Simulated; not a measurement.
# CH₄BClO₂: single points with varied inputs

Aim: run CH₄BClO₂ under a spread of inputs, and see what each costs and gives.

Computed with an electronic-structure code, Gaussian basis. Level: the settings change from run to run.

## Step 1: The geometry

An earlier PBE0-D4 in a triple-zeta def2 set relaxation fixed the geometry.

9 atoms, charge 0, spin multiplicity 1.

Atoms are counted from 1 here; the program's logs count them from 0.

Bond lengths: B1–C2 1.590 Å, B1–Cl5 1.901 Å, B1–H6 1.200 Å, B1–H7 1.200 Å, C2–O3 1.298 Å, C2–O4 1.298 Å, O3–H8 0.970 Å, O4–H9 0.970 Å. Angles: C2–B1–Cl5 93.8°, C2–B1–H6 110.6°, C2–B1–H7 110.6°, Cl5–B1–H6 111.1°, Cl5–B1–H7 111.1°, H6–B1–H7 117.2°, B1–C2–O3 120.6°, B1–C2–O4 120.6°, O3–C2–O4 118.7°, C2–O3–H8 114.8°, C2–O4–H9 114.8°.

As a file:

```mol
CH4BClO2
  3D, bonds by distance, orders not assigned

  9  8  0  0  0  0  0  0  0  0999 V2000
   -0.0811    0.8569   -0.9582 B   0  0
   -0.1339   -0.2808    0.1518 C   0  0
    0.4596   -1.4190   -0.0398 O   0  0
   -0.7129   -0.0642    1.2931 O   0  0
    1.5363    1.6051   -0.2959 Cl  0  0
   -0.9969    1.6209   -0.8243 H   0  0
    0.0787    0.3781   -2.0470 H   0  0
    0.5058   -1.9912    0.7419 H   0  0
   -0.5668   -0.7519    1.9612 H   0  0
  1  2  8  0
  1  5  8  0
  1  6  8  0
  1  7  8  0
  2  3  8  0
  2  4  8  0
  3  8  8  0
  4  9  8  0
M  END
```

## Step 2: HSE06/ANO-RCC-VTZP

Options: coordinates scaled by 0.92.

Contents of in.yaml:

```yaml
crystal:
  periodic: [false, false, false]
  atoms:
    - {symbol: B, position_ang: [-0.074646, 0.788306, -0.881506]}
    - {symbol: C, position_ang: [-0.123167, -0.258299, 0.139690]}
    - {symbol: O, position_ang: [0.422789, -1.305524, -0.036612]}
    - {symbol: O, position_ang: [-0.655896, -0.059063, 1.189611]}
    - {symbol: Cl, position_ang: [1.413378, 1.476649, -0.272238]}
    - {symbol: H, position_ang: [-0.917148, 1.491236, -0.758357]}
    - {symbol: H, position_ang: [0.072382, 0.347828, -1.883227]}
    - {symbol: H, position_ang: [0.465292, -1.831925, 0.682556]}
    - {symbol: H, position_ang: [-0.521471, -0.691712, 1.804260]}
basis:
  gaussian: {orbitals: ANO-RCC-VTZP}
hamiltonian: {xc: {name: HSE06}}
output: {forces: true}
```

Started as:

```
$ dft run in.yaml --threads 2 --pin off --events-out ev --progress --plain --max-ram 4352MiB
```

Log (excerpt; [...] marks lines left out):

```text
Functional definition: HSE06
  name "HSE06"
  cite "Heyd, Scuseria & Ernzerhof, J. Chem. Phys. 118, 8207 (2003) doi:10.1063/1.1564060"
  cite "Krukau, Vydrov, Izmaylov & Scuseria, J. Chem. Phys. 125, 224106 (2006) doi:10.1063/1.2404663"
  cite "Heyd & Scuseria, J. Chem. Phys. 120, 7274 (2004) doi:10.1063/1.1668634"
  cite "Ernzerhof & Perdew, J. Chem. Phys. 109, 3313 (1998) doi:10.1063/1.476928"
  cite "Perdew, Burke & Ernzerhof, Phys. Rev. Lett. 77, 3865 (1996) doi:10.1103/PhysRevLett.77.3865"
  parent pbe
[...]
  # The whole range is PBE's own exchange, as in plane waves. The composition of these papers is wPBEh.
[...]
1521 factors; their error is unknown
105 factors; integrals over basis functions are off by at most 1.4e-6 eV
[...]
mean field -18427.47514567 eV, -677.1972210123 hartree, gradient 3.2e-5 eV, S^2 0.000000; 0 other end points of the search recorded, 0 dependent functions left out
[...]
reference -18427.47520526 eV, -677.1972232021 hartree; 24, 24 occupied and 186, 186 virtual orbitals, 1521 factors
Total energy: -18427.47520526 eV, -677.1972232021 hartree
Relativity: scalar
Atom 0 at    -0.074646     0.788306    -0.881506 Å, force    -0.494330     0.777788    -1.225399 eV/Å
Atom 1 at    -0.123167    -0.258299     0.139690 Å, force    -0.621046     3.115013    -3.712900 eV/Å
Atom 2 at     0.422789    -1.305524    -0.036612 Å, force     3.635021    -4.638017    -5.127112 eV/Å
Atom 3 at    -0.655896    -0.059063     1.189611 Å, force    -4.537322     4.805522     4.163157 eV/Å
Atom 4 at     1.413378     1.476649    -0.272238 Å, force     3.039506     1.712284     0.933304 eV/Å
Atom 5 at    -0.917148     1.491236    -0.758357 Å, force    -2.222781     1.803019     0.125083 eV/Å
Atom 6 at     0.072382     0.347828    -1.883227 Å, force     0.229764    -1.031098    -2.662987 eV/Å
Atom 7 at     0.465292    -1.831925     0.682556 Å, force     0.459233    -3.241751     3.783470 eV/Å
Atom 8 at    -0.521471    -0.691712     1.804260 Å, force     0.511955    -3.302761     3.723383 eV/Å
Dipole moment:    -0.281677    -1.164329     0.935761 e Å
```

Run time: 17 s. Hardware: 2 threads of Arm Neoverse V1, shared host; peak memory 0.79 GiB.

Largest force 7.811 eV/Å, dipole 7.30 D.

## Step 3: B3LYP5/pcseg-2

Set apart from the defaults: finite nuclei, relativity set to scalar, the search for lower states set to full.

Contents of in.yaml:

```yaml
crystal:
  periodic: [false, false, false]
  atoms:
    - {symbol: B, position_ang: [-0.081137, 0.856855, -0.958158]}
    - {symbol: C, position_ang: [-0.133877, -0.280760, 0.151837]}
    - {symbol: O, position_ang: [0.459553, -1.419048, -0.039796]}
    - {symbol: O, position_ang: [-0.712931, -0.064199, 1.293055]}
    - {symbol: Cl, position_ang: [1.536281, 1.605054, -0.295911]}
    - {symbol: H, position_ang: [-0.996900, 1.620908, -0.824301]}
    - {symbol: H, position_ang: [0.078676, 0.378074, -2.046986]}
    - {symbol: H, position_ang: [0.505752, -1.991223, 0.741908]}
    - {symbol: H, position_ang: [-0.566816, -0.751860, 1.961152]}
basis:
  gaussian: {orbitals: pcseg-2, nuclear_model: gaussian}
hamiltonian: {xc: {name: B3LYP5}, pseudopotentials: {relativity: scalar}}
scf: {lower_state_search: full}
output: {forces: true}
```

Launched as before.

Log (excerpt; [...] marks lines left out):

```text
Functional definition: B3LYP5
  name "B3LYP5"
  cite "Stephens, Devlin, Chabalowski & Frisch, J. Phys. Chem. 98, 11623 (1994) doi:10.1021/j100096a001"
  cite "Becke, Phys. Rev. A 38, 3098 (1988) doi:10.1103/PhysRevA.38.3098"
  cite "Lee, Yang & Parr, Phys. Rev. B 37, 785 (1988) doi:10.1103/PhysRevB.37.785"
  cite "Vosko, Wilk & Nusair, Can. J. Phys. 58, 1200 (1980) doi:10.1139/p80-159"
[...]
1127 factors; their error is unknown
[...]
mean field -18431.59788707 eV, -677.3487289642 hartree, gradient 3.1e-5 eV, S^2 0.000000; 0 other end points of the search recorded, 0 dependent functions left out
[...]
reference -18431.59815294 eV, -677.3487387346 hartree; 24, 24 occupied and 186, 186 virtual orbitals, 1127 factors
Total energy: -18431.59815294 eV, -677.3487387346 hartree
Relativity: scalar
Atom 0 at    -0.081137     0.856855    -0.958158 Å, force    -0.297058    -0.020802    -0.240196 eV/Å
Atom 1 at    -0.133877    -0.280760     0.151837 Å, force    -0.053473     0.187656    -0.237892 eV/Å
Atom 2 at     0.459553    -1.419048    -0.039796 Å, force     0.132922    -0.312722    -0.041380 eV/Å
Atom 3 at    -0.712931    -0.064199     1.293055 Å, force    -0.165544     0.032139     0.297914 eV/Å
Atom 4 at     1.536281     1.605054    -0.295911 Å, force     0.307105     0.201197     0.065700 eV/Å
Atom 5 at    -0.996900     1.620908    -0.824301 Å, force     0.091730    -0.073518    -0.032790 eV/Å
Atom 6 at     0.078676     0.378074    -2.046986 Å, force    -0.026301     0.062732     0.101351 eV/Å
Atom 7 at     0.505752    -1.991223     0.741908 Å, force     0.026479    -0.062822     0.019584 eV/Å
Atom 8 at    -0.566816    -0.751860     1.961152 Å, force    -0.015860    -0.013859     0.067708 eV/Å
Dipole moment:    -0.325319    -1.236728     0.970965 e Å
```

Wall time 7 s (2 threads of Arm Neoverse V1, shared host); peak memory 0.47 GiB.

Largest force 0.383 eV/Å, dipole 7.71 D.

## Step 4: B2PLYP/aug-cc-pVTZ

This run has charge -1, multiplicity 2, atoms shaken by 0.03 Å.

Contents of in.yaml:

```yaml
crystal:
  periodic: [false, false, false]
  atoms:
    - {symbol: B, position_ang: [-0.084730, 0.833750, -0.997572]}
    - {symbol: C, position_ang: [-0.146933, -0.252072, 0.167068]}
    - {symbol: O, position_ang: [0.533912, -1.376166, -0.020312]}
    - {symbol: O, position_ang: [-0.722825, -0.062322, 1.307329]}
    - {symbol: Cl, position_ang: [1.549769, 1.653421, -0.286088]}
    - {symbol: H, position_ang: [-1.003119, 1.643528, -0.807080]}
    - {symbol: H, position_ang: [0.031749, 0.390184, -2.052047]}
    - {symbol: H, position_ang: [0.476676, -1.998635, 0.721431]}
    - {symbol: H, position_ang: [-0.578191, -0.766377, 1.846354]}
basis:
  gaussian: {orbitals: aug-cc-pVTZ}
total_charge: -1
magnetization: {spin_polarized: true, initial_magnetization: 1}
hamiltonian: {xc: {name: B2PLYP}}
```

Launched as before.

Log (excerpt; [...] marks lines left out):

```text
Functional definition: B2PLYP
  name "B2PLYP"
  cite "Grimme, J. Chem. Phys. 124, 034108 (2006) doi:10.1063/1.2148954"
  cite "Becke, Phys. Rev. A 38, 3098 (1988) doi:10.1103/PhysRevA.38.3098"
  cite "Lee, Yang & Parr, Phys. Rev. B 37, 785 (1988) doi:10.1103/PhysRevB.37.785"
[...]
1889 factors; integrals over basis functions are off by at most 1.4e-3 eV
[...]
a density is far from that of the atoms, so the factors are made again for it
1902 factors; integrals over basis functions are off by at most 1.4e-3 eV
[...]
mean field -18382.01306515 eV, -675.5265203684 hartree, gradient 6.4e-6 eV, S^2 0.750163; 7 other end points of the search recorded, 0 dependent functions left out
9 core orbitals not correlated: weight in the atoms' cores, before any rotation towards them, 1.000 or more for the frozen orbitals, at most 0.000 for the correlated occupied ones
reference -18382.01323281 eV, -675.5265265298 hartree; 16, 15 occupied and 301, 302 virtual orbitals, 1902 factors
second order -31.74276956 eV of doubles, -0.00000000 eV of singles
Total energy: -18390.58378060 eV, -675.8414883515 hartree
```

It took 2.9 min on 2 threads of Arm Neoverse V1, shared host; peak memory 1.9 GiB.

⟨S²⟩ 0.750.

## Step 5: revPBE0/def2-mTZVP

This run has atoms shaken by 0.15 Å, D3(BJ) dispersion.

Contents of in.yaml:

```yaml
crystal:
  periodic: [false, false, false]
  atoms:
    - {symbol: B, position_ang: [0.001929, 0.797765, -0.859935]}
    - {symbol: C, position_ang: [-0.010419, -0.182847, 0.144482]}
    - {symbol: O, position_ang: [0.689651, -1.111493, -0.088868]}
    - {symbol: O, position_ang: [-1.000132, -0.205849, 1.585165]}
    - {symbol: Cl, position_ang: [1.453534, 1.555870, -0.231550]}
    - {symbol: H, position_ang: [-1.038461, 1.659562, -0.858030]}
    - {symbol: H, position_ang: [0.160072, 0.249323, -2.140092]}
    - {symbol: H, position_ang: [0.542958, -2.134631, 0.716198]}
    - {symbol: H, position_ang: [-0.664591, -1.018604, 2.399723]}
basis:
  gaussian: {orbitals: def2-mTZVP}
hamiltonian: {xc: {name: revPBE0}, dispersion: d3bj}
```

Launched as before.

Log (excerpt; [...] marks lines left out):

```text
Functional definition: revPBE0
  name "revPBE0"
  cite "Zhang & Yang, Phys. Rev. Lett. 80, 890 (1998) doi:10.1103/PhysRevLett.80.890"
  cite "Adamo & Barone, J. Chem. Phys. 110, 6158 (1999) doi:10.1063/1.478522"
  cite "Perdew, Burke & Ernzerhof, Phys. Rev. Lett. 77, 3865 (1996) doi:10.1103/PhysRevLett.77.3865"
[...]
1067 factors; their error is unknown
[...]
mean field -18386.65453058 eV, -675.6970910767 hartree, gradient 4.3e-5 eV, S^2 0.000000; 0 other end points of the search recorded, 0 dependent functions left out
reference -18386.65456776 eV, -675.6970924430 hartree; 24, 24 occupied and 96, 96 virtual orbitals, 1067 factors
Total energy: -18387.07553490 eV, -675.7125627002 hartree
```

It took 2.2 s on 2 threads of Arm Neoverse V1, shared host.

## Step 6: B3LYP5/def2-TZVPP

Set apart from the defaults: charge +1, multiplicity 2.

Contents of in.yaml:

```yaml
crystal:
  periodic: [false, false, false]
  atoms:
    - {symbol: B, position_ang: [-0.081137, 0.856855, -0.958158]}
    - {symbol: C, position_ang: [-0.133877, -0.280760, 0.151837]}
    - {symbol: O, position_ang: [0.459553, -1.419048, -0.039796]}
    - {symbol: O, position_ang: [-0.712931, -0.064199, 1.293055]}
    - {symbol: Cl, position_ang: [1.536281, 1.605054, -0.295911]}
    - {symbol: H, position_ang: [-0.996900, 1.620908, -0.824301]}
    - {symbol: H, position_ang: [0.078676, 0.378074, -2.046986]}
    - {symbol: H, position_ang: [0.505752, -1.991223, 0.741908]}
    - {symbol: H, position_ang: [-0.566816, -0.751860, 1.961152]}
basis:
  gaussian: {orbitals: def2-TZVPP}
total_charge: 1
magnetization: {spin_polarized: true, initial_magnetization: 1}
hamiltonian: {xc: {name: B3LYP5}}
output: {forces: true}
```

The command is unchanged.

Log (excerpt; [...] marks lines left out):

```text
Functional definition: B3LYP5
  name "B3LYP5"
  cite "Stephens, Devlin, Chabalowski & Frisch, J. Phys. Chem. 98, 11623 (1994) doi:10.1021/j100096a001"
  cite "Becke, Phys. Rev. A 38, 3098 (1988) doi:10.1103/PhysRevA.38.3098"
  cite "Lee, Yang & Parr, Phys. Rev. B 37, 785 (1988) doi:10.1103/PhysRevB.37.785"
  cite "Vosko, Wilk & Nusair, Can. J. Phys. 58, 1200 (1980) doi:10.1139/p80-159"
[...]
1200 factors; their error is unknown
[...]
mean field -18384.24545039 eV, -675.6085590127 hartree, gradient 2.4e-5 eV, S^2 0.754961; 2 other end points of the search recorded, 0 dependent functions left out
[...]
reference -18384.24569581 eV, -675.6085680317 hartree; 24, 23 occupied and 198, 199 virtual orbitals, 1200 factors
Total energy: -18384.24569581 eV, -675.6085680317 hartree
Atom 0 at    -0.081137     0.856855    -0.958158 Å, force     1.190632    -0.475784     1.531066 eV/Å
Atom 1 at    -0.133877    -0.280760     0.151837 Å, force    -0.449391    -1.417260     1.045253 eV/Å
Atom 2 at     0.459553    -1.419048    -0.039796 Å, force    -0.007298     0.659218    -0.321142 eV/Å
Atom 3 at    -0.712931    -0.064199     1.293055 Å, force     0.215421     0.401823    -0.574322 eV/Å
Atom 4 at     1.536281     1.605054    -0.295911 Å, force    -0.579933     0.298590    -0.813652 eV/Å
Atom 5 at    -0.996900     1.620908    -0.824301 Å, force    -0.156285     0.544154    -0.483789 eV/Å
Atom 6 at     0.078676     0.378074    -2.046986 Å, force    -0.026667     0.394323    -0.631127 eV/Å
Atom 7 at     0.505752    -1.991223     0.741908 Å, force     0.008422    -0.320027     0.008292 eV/Å
Atom 8 at    -0.566816    -0.751860     1.961152 Å, force    -0.194901    -0.085036     0.239421 eV/Å
Dipole moment:    -0.173783    -0.616950     0.474259 e Å
```

Wall time 16 s (2 threads of Arm Neoverse V1, shared host); peak memory 0.66 GiB.

Largest force 1.997 eV/Å, ⟨S²⟩ 0.755.

(Continued in part 2 of 2.)
